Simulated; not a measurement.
# ScF3: freezing in a mode, part 2 of 2

The task, for ScF3: freeze in mode 6 at growing amplitude.

DFT PBEsol, scalar-relativistic, plane waves, PAW. Earlier steps stand in the parts before.

### Step 10. Point x = 0.300 Å

The input, input.yaml:

```yaml
crystal:
  lattice:
    - [2.842074722, 1.6408726058, 2.322131148]
    - [-2.842074722, 1.6408726058, 2.322131148]
    - [0.0, -6.5634904232, 4.644262296]
  atoms:
    - { symbol: Sc, position: [-2.61297e-05, -3.88376e-05, 8.5279e-06] }
    - { symbol: Sc, position: [-2.61297e-05, -3.88376e-05, 0.5000085279] }
    - { symbol: F, position: [0.4999891423, -0.0118172107, 0.4998874687] }
    - { symbol: F, position: [0.4999891423, -0.0118172107, 0.9998874687] }
    - { symbol: F, position: [0.9262726619, 0.4999840661, 8.55311e-05] }
    - { symbol: F, position: [0.9262726619, 0.4999840661, 0.5000855311] }
    - { symbol: F, position: [0.0738000264, 1.011925046, 0.2500068206] }
    - { symbol: F, position: [0.0738000264, 1.011925046, 0.7500068206] }
basis:
  ecutwfc: 420
kpoints:
  mp_grid: { grid: [6, 6, 4] }
hamiltonian:
  xc: pbesol
scf:
  occupations: { method: gaussian, width: 0.05 }
output:
  forces: true
  stress: true
  eigenvalues: true
```

Run with:

```sh
> dft run input.yaml --threads 2 --pin off --max-ram 5120MiB --backend cpu --events-out ev --progress --plain --runs-dir out
```

What it wrote, shortened:

```text
[...]
SCF converged after 7 iterations
Free energy (F): -9040.138846 eV
[...]
E sigma→0 (E₀):  -9040.138846 eV
Fermi energy:    2.836973 eV
[...]
--- Forces (eV/Å), atoms counted from 1 ---
  atom   1  Sc    -0.01020135     0.00845398     0.01297866
  atom   2  Sc    -0.01020135     0.00845398     0.01297866
  atom   3  F     -0.05300569     0.02532092     0.03700346
  atom   4  F     -0.05300569     0.02532092     0.03700346
  atom   5  F      0.35586081     0.17803663     0.25155589
  atom   6  F      0.35586081     0.17803663     0.25155589
  atom   7  F     -0.29265408    -0.21181266    -0.30153920
  atom   8  F     -0.29265408    -0.21181266    -0.30153920
[...]
--- Stress (GPa, compression-positive) ---
       -0.815028       0.461722       0.660476
        0.461722      -1.944940       0.213548
        0.660476       0.213548      -1.810963
  P = ⅓ Tr σ = -1.5236 GPa (-15.236 kbar)
--- Band table (eV; the first three rows and the last of 76) ---
[...]
```

It took 8.3 s on 2 threads of Intel Xeon 6975P-C (Granite Rapids), shared host; peak memory 0.57 GiB.

### Step 11. At x = -0.225 Å

The input, input.yaml:

```yaml
crystal:
  lattice:
    - [2.842074722, 1.6408726058, 2.322131148]
    - [-2.842074722, 1.6408726058, 2.322131148]
    - [0.0, -6.5634904232, 4.644262296]
  atoms:
    - { symbol: Sc, position: [1.95973e-05, 2.91282e-05, -6.3959e-06] }
    - { symbol: Sc, position: [1.95973e-05, 2.91282e-05, 0.4999936041] }
    - { symbol: F, position: [0.5000081433, 0.0091592158, 0.4999362447] }
    - { symbol: F, position: [0.5000081433, 0.0091592158, 0.9999362447] }
    - { symbol: F, position: [1.0549991958, 0.5000119505, 8.40054e-05] }
    - { symbol: F, position: [1.0549991958, 0.5000119505, 0.5000840054] }
    - { symbol: F, position: [-0.0550537121, 0.9907599078, 0.2499948846] }
    - { symbol: F, position: [-0.0550537121, 0.9907599078, 0.7499948846] }
basis:
  ecutwfc: 420
kpoints:
  mp_grid: { grid: [6, 6, 4] }
hamiltonian:
  xc: pbesol
scf:
  occupations: { method: gaussian, width: 0.05 }
output:
  forces: true
  stress: true
  eigenvalues: true
```

Run with:

```sh
> dft run input.yaml --threads 2 --pin off --max-ram 5120MiB --backend cpu --events-out ev --progress --plain --runs-dir out
```

What it wrote, shortened:

```text
[...]
SCF converged after 7 iterations
Free energy (F): -9040.257938 eV
[...]
E sigma→0 (E₀):  -9040.257938 eV
Fermi energy:    2.817918 eV
[...]
--- Forces (eV/Å), atoms counted from 1 ---
  atom   1  Sc     0.00445435    -0.00392840    -0.00592475
  atom   2  Sc     0.00445435    -0.00392840    -0.00592475
  atom   3  F      0.03644048    -0.01995122    -0.02625860
  atom   4  F      0.03644048    -0.01995122    -0.02625860
  atom   5  F     -0.23128283    -0.12072627    -0.17285342
  atom   6  F     -0.23128283    -0.12072627    -0.17285342
  atom   7  F      0.19038851     0.14460653     0.20503715
  atom   8  F      0.19038851     0.14460653     0.20503715
[...]
--- Stress (GPa, compression-positive) ---
       -0.455049       0.296522       0.412441
        0.296522      -1.133545       0.145062
        0.412441       0.145063      -1.061135
  P = ⅓ Tr σ = -0.8832 GPa (-8.832 kbar)
--- Band table (eV; the first three rows and the last of 76) ---
[...]
```

It took 9.4 s on 2 threads of Intel Xeon 6975P-C (Granite Rapids), shared host; peak memory 0.58 GiB.

### Step 12. Point x = 0.150 Å

The input, input.yaml:

```yaml
crystal:
  lattice:
    - [2.842074722, 1.6408726058, 2.322131148]
    - [-2.842074722, 1.6408726058, 2.322131148]
    - [0.0, -6.5634904232, 4.644262296]
  atoms:
    - { symbol: Sc, position: [-1.30648e-05, -1.94188e-05, 4.264e-06] }
    - { symbol: Sc, position: [-1.30648e-05, -1.94188e-05, 0.500004264] }
    - { symbol: F, position: [0.4999945711, -0.005823946, 0.4999014047] }
    - { symbol: F, position: [0.4999945711, -0.005823946, 0.9999014047] }
    - { symbol: F, position: [0.9630516716, 0.499992033, 8.50952e-05] }
    - { symbol: F, position: [0.9630516716, 0.499992033, 0.5000850952] }
    - { symbol: F, position: [0.0369846726, 1.0058778637, 0.2500034103] }
    - { symbol: F, position: [0.0369846726, 1.0058778637, 0.7500034103] }
basis:
  ecutwfc: 420
kpoints:
  mp_grid: { grid: [6, 6, 4] }
hamiltonian:
  xc: pbesol
scf:
  occupations: { method: gaussian, width: 0.05 }
output:
  forces: true
  stress: true
  eigenvalues: true
```

Run with:

```sh
> dft run input.yaml --threads 2 --pin off --max-ram 5120MiB --backend cpu --events-out ev --progress --plain --runs-dir out
```

What it wrote, shortened:

```text
[...]
SCF converged after 8 iterations
Free energy (F): -9040.332408 eV
[...]
E sigma→0 (E₀):  -9040.332408 eV
Fermi energy:    2.804236 eV
[...]
--- Forces (eV/Å), atoms counted from 1 ---
  atom   1  Sc    -0.00125304     0.00100146     0.00202251
  atom   2  Sc    -0.00125304     0.00100146     0.00202251
  atom   3  F     -0.02114493     0.01118206     0.01696043
  atom   4  F     -0.02114493     0.01118206     0.01696043
  atom   5  F      0.13785865     0.07672027     0.10767350
  atom   6  F      0.13785865     0.07672027     0.10767350
  atom   7  F     -0.11546080    -0.08890437    -0.12665717
  atom   8  F     -0.11546080    -0.08890437    -0.12665717
[...]
--- Stress (GPa, compression-positive) ---
       -0.205169       0.142544       0.205444
        0.142544      -0.519301       0.076050
        0.205444       0.076050      -0.486810
  P = ⅓ Tr σ = -0.4038 GPa (-4.038 kbar)
--- Band table (eV; the first three rows and the last of 76) ---
[...]
```

Run time: 9.9 s. Hardware: 2 threads of Intel Xeon 6975P-C (Granite Rapids), shared host; peak memory 0.58 GiB.

### Step 13. At x = -0.075 Å

The input, input.yaml:

```yaml
crystal:
  lattice:
    - [2.842074722, 1.6408726058, 2.322131148]
    - [-2.842074722, 1.6408726058, 2.322131148]
    - [0.0, -6.5634904232, 4.644262296]
  atoms:
    - { symbol: Sc, position: [6.5324e-06, 9.7094e-06, -2.132e-06] }
    - { symbol: Sc, position: [6.5324e-06, 9.7094e-06, 0.499997868] }
    - { symbol: F, position: [0.5000027144, 0.0031659511, 0.4999223087] }
    - { symbol: F, position: [0.5000027144, 0.0031659511, 0.9999223087] }
    - { symbol: F, position: [1.0182201861, 0.5000039835, 8.44413e-05] }
    - { symbol: F, position: [1.0182201861, 0.5000039835, 0.5000844413] }
    - { symbol: F, position: [-0.0182383582, 0.9968070901, 0.2499982949] }
    - { symbol: F, position: [-0.0182383582, 0.9968070901, 0.7499982949] }
basis:
  ecutwfc: 420
kpoints:
  mp_grid: { grid: [6, 6, 4] }
hamiltonian:
  xc: pbesol
scf:
  occupations: { method: gaussian, width: 0.05 }
output:
  forces: true
  stress: true
  eigenvalues: true
```

Run with:

```sh
> dft run input.yaml --threads 2 --pin off --max-ram 5120MiB --backend cpu --events-out ev --progress --plain --runs-dir out
```

What it wrote, shortened:

```text
[...]
SCF converged after 8 iterations
Free energy (F): -9040.374938 eV
[...]
E sigma→0 (E₀):  -9040.374938 eV
Fermi energy:    2.795538 eV
[...]
--- Forces (eV/Å), atoms counted from 1 ---
  atom   1  Sc     0.00011474    -0.00011763    -0.00041197
  atom   2  Sc     0.00011474    -0.00011763    -0.00041197
  atom   3  F      0.01085637    -0.00695959    -0.00828673
  atom   4  F      0.01085637    -0.00695959    -0.00828673
  atom   5  F     -0.06255915    -0.03500318    -0.05114290
  atom   6  F     -0.06255915    -0.03500318    -0.05114290
  atom   7  F      0.05158802     0.04208048     0.05984160
  atom   8  F      0.05158802     0.04208048     0.05984160
[...]
--- Stress (GPa, compression-positive) ---
       -0.032970       0.037647       0.051064
        0.037647      -0.113501       0.019045
        0.051064       0.019045      -0.126942
  P = ⅓ Tr σ = -0.0911 GPa (-0.911 kbar)
--- Band table (eV; the first three rows and the last of 76) ---
[...]
```

Wall time 10 s (2 threads of Intel Xeon 6975P-C (Granite Rapids), shared host); peak memory 0.57 GiB.

### Step 14. Variant: basis.precision f64, eigensolver.kind davidson

input.yaml: that of step 13 with these lines changed.

```diff
@@ -16,2 +16,3 @@
   ecutwfc: 420
+  precision: f64
 kpoints:
@@ -22,5 +23,6 @@
   occupations: { method: gaussian, width: 0.05 }
+  eigensolver: { kind: davidson }
 output:
   forces: true
+  eigenvalues: true
   stress: true
-  eigenvalues: true
```

Run with:

```sh
> dft run input.yaml --threads 2 --pin off --max-ram 5120MiB --backend cpu --events-out ev --progress --plain --runs-dir out
```

What it wrote, shortened:

```text
Warning: RAYON_NUM_THREADS=2 ignored (pool sized by the plan → 2); use --threads N
[...]
[... 4 set-up lines as earlier in the session ...]
[...]
Crystal: 8 atoms, lattice volume = 129.951 Å³
[...]
  atom   5  F     -0.06256049    -0.03500362    -0.05114355
  atom   6  F     -0.06256049    -0.03500362    -0.05114355
  atom   7  F      0.05158898     0.04208099     0.05984234
  atom   8  F      0.05158898     0.04208099     0.05984234
[...]
--- Stress (GPa, compression-positive) ---
       -0.032806       0.037699       0.051137
        0.037699      -0.113371       0.019069
        0.051137       0.019069      -0.126795
  P = ⅓ Tr σ = -0.0910 GPa (-0.910 kbar)
--- Band table (eV; the first three rows and the last of 76) ---
[...]
```

Wall time 19 s (2 threads of Intel Xeon 6975P-C (Granite Rapids), shared host); peak memory 0.51 GiB.

```csv
run,ending,energy change,pressure (GPa),gap (eV),force (eV/Å),cycles,time
step 13,converged,0,-0.1,6.25,0.09,8,10 s
variant,converged,0.0 meV/atom,-0.1,6.25,0.09,7,19 s
```

Same state: the changed arithmetic precision and solver leaves the energy within 0.5 meV/atom. Cost: 7 SCF cycles against 8, 19 s against 10 s.

### Step 15. At x = 0.263 Å

The input, input.yaml:

```yaml
crystal:
  lattice:
    - [2.842074722, 1.6408726058, 2.322131148]
    - [-2.842074722, 1.6408726058, 2.322131148]
    - [0.0, -6.5634904232, 4.644262296]
  atoms:
    - { symbol: Sc, position: [-2.28635e-05, -3.39829e-05, 7.4619e-06] }
    - { symbol: Sc, position: [-2.28635e-05, -3.39829e-05, 0.5000074619] }
    - { symbol: F, position: [0.4999904995, -0.0103188945, 0.4998909527] }
    - { symbol: F, position: [0.4999904995, -0.0103188945, 0.9998909527] }
    - { symbol: F, position: [0.9354674144, 0.4999860578, 8.54222e-05] }
    - { symbol: F, position: [0.9354674144, 0.4999860578, 0.5000854222] }
    - { symbol: F, position: [0.064596188, 1.0104132504, 0.250005968] }
    - { symbol: F, position: [0.064596188, 1.0104132504, 0.750005968] }
basis:
  ecutwfc: 420
kpoints:
  mp_grid: { grid: [6, 6, 4] }
hamiltonian:
  xc: pbesol
scf:
  occupations: { method: gaussian, width: 0.05 }
output:
  forces: true
  stress: true
  eigenvalues: true
```

Run with:

```sh
> dft run input.yaml --threads 2 --pin off --max-ram 5120MiB --backend cpu --events-out ev --progress --plain --runs-dir out
```

What it wrote, shortened:

```text
Warning: RAYON_NUM_THREADS=2 ignored (pool sized by the plan → 2); use --threads N
[...]
[... 4 set-up lines as earlier in the session ...]
[...]
Crystal: 8 atoms, lattice volume = 129.951 Å³
[...]
  atom   5  F      0.29040240     0.14944612     0.21097015
  atom   6  F      0.29040240     0.14944612     0.21097015
  atom   7  F     -0.24004435    -0.17661423    -0.25149338
  atom   8  F     -0.24004435    -0.17661423    -0.25149338
[...]
--- Stress (GPa, compression-positive) ---
       -0.633125       0.378394       0.541696
        0.378394      -1.527490       0.183963
        0.541696       0.183963      -1.415557
  P = ⅓ Tr σ = -1.1921 GPa (-11.921 kbar)
--- Band table (eV; the first three rows and the last of 76) ---
[...]
```

It took 9.9 s on 2 threads of Intel Xeon 6975P-C (Granite Rapids), shared host; peak memory 0.58 GiB.

### Step 16. Changing settings: ecutwfc 250 eV, chi_scale 0.3, mixing.algorithm msr1, mixing.beta 0.3

input.yaml: that of step 15 with these lines changed.

```diff
@@ -15,3 +15,3 @@
 basis:
-  ecutwfc: 420
+  ecutwfc: "250 eV"
 kpoints:
@@ -22,5 +22,7 @@
   occupations: { method: gaussian, width: 0.05 }
+  initial_density: { chi_scale: 0.3 }
+  mixing: { algorithm: msr1, beta: 0.3 }
 output:
   forces: true
+  eigenvalues: true
   stress: true
-  eigenvalues: true
```

Run with:

```sh
> dft run input.yaml --threads 2 --pin off --max-ram 5120MiB --backend cpu --events-out ev --progress --plain --runs-dir out
```

What it wrote, shortened:

```text
Warning: basis.ecutwfc = 250 eV is below the records' recommended 420 eV, and the density's cutoff is lower with it unless basis.ecutrho_ratio is high enough to keep the records' density cutoff: compare with a run at a higher cutoff
Warning: RAYON_NUM_THREADS=2 ignored (pool sized by the plan → 2); use --threads N
[...]
[... 4 set-up lines as earlier in the session ...]
[...]
  atom   3  F     -0.05829199     0.02655520     0.03871703
  atom   4  F     -0.05829199     0.02655520     0.03871703
  atom   5  F      0.36762938     0.18645121     0.26198034
  atom   6  F      0.36762938     0.18645121     0.26198034
  atom   7  F     -0.30047494    -0.21716322    -0.30837755
  atom   8  F     -0.30047494    -0.21716322    -0.30837755
[...]
--- Stress (GPa, compression-positive) ---
       -3.873327       0.462751       0.665497
        0.462751      -4.969972       0.155783
        0.665497       0.155783      -4.867989
  P = ⅓ Tr σ = -4.5704 GPa (-45.704 kbar)
--- Band table (eV; the first three rows and the last of 76) ---
[...]
```

It took 8.5 s on 2 threads of Intel Xeon 6975P-C (Granite Rapids), shared host; peak memory 0.41 GiB.

```csv
run,ending,energy change,pressure (GPa),gap (eV),force (eV/Å),cycles,time
step 15,converged,0,-1.2,6.13,0.39,7,9.9 s
variant,converged,+2.23 eV/atom,-4.6,6.18,0.49,12,8.5 s
```

Changing the cutoff, start and mixing moves the energy by +2.23 eV/atom, and the pressure goes from -1.2 to -4.6 GPa, the gap on the mesh goes from 6.13 to 6.18 eV and the largest force goes from 0.39 to 0.49 eV/Å. The lower cutoff gives the higher energy: the smaller basis describes the state less well. The log warns that the cutoff is under what these potentials recommend, so the shift is basis error. These settings are too coarse to quote as the system's properties.

### Step 17. The scan collected

All points in order; energies are free energies above the reference cell:

```csv
x (Å),ΔE (meV/cell),force along the mode (eV/Å),pressure (GPa),gap on the mesh (eV)
-0.300,247.1,1.877,-1.5,6.10
-0.225,130.2,1.262,-0.9,6.17
-0.150,54.8,0.765,-0.4,6.22
-0.075,13.2,0.358,-0.1,6.25
0.000,0.0,-0.003,0.0,6.26
0.075,13.6,-0.363,-0.1,6.25
0.150,55.7,-0.772,-0.4,6.22
0.225,131.6,-1.271,-0.9,6.17
0.263,184.7,-1.563,-1.2,6.13
0.300,249.3,-1.888,-1.5,6.09
```

### Step 18. Summary of results

What follows sums up all 2 parts.

| quantity | value |
| --- | --- |
| harmonic wavenumber of the mode | 129 cm⁻¹ |
| the same from the force at an amplitude of 0.075 Å | 131 cm⁻¹ |
| step 5, run with xc_grid 4 (against step 4) | 0.0 meV/atom |
| step 7, run with hubbard.sites [{species: Sc, l: d, u_eff: 3.0}], hubbard.double_counting amf, occupations.method tetrahedron, width left out (against step 6) | -5.3 meV/atom; the gap on the mesh goes from 6.17 to 6.27 eV |
| step 14, run with basis.precision f64, eigensolver.kind davidson (against step 13) | 0.0 meV/atom |
| step 16, run with ecutwfc 250 eV, chi_scale 0.3, mixing.algorithm msr1, mixing.beta 0.3 (against step 15) | +2.23 eV/atom; the pressure goes from -1.2 to -4.6 GPa; the gap on the mesh goes from 6.13 to 6.18 eV |

In words: The force at the smallest amplitude gives 131 cm⁻¹ against 129 cm⁻¹ from the phonon run, so the curve is close to a parabola there. The undisturbed cell stays the lowest of the sampled points. The gap on the mesh stays between 6.09 and 6.26 eV.
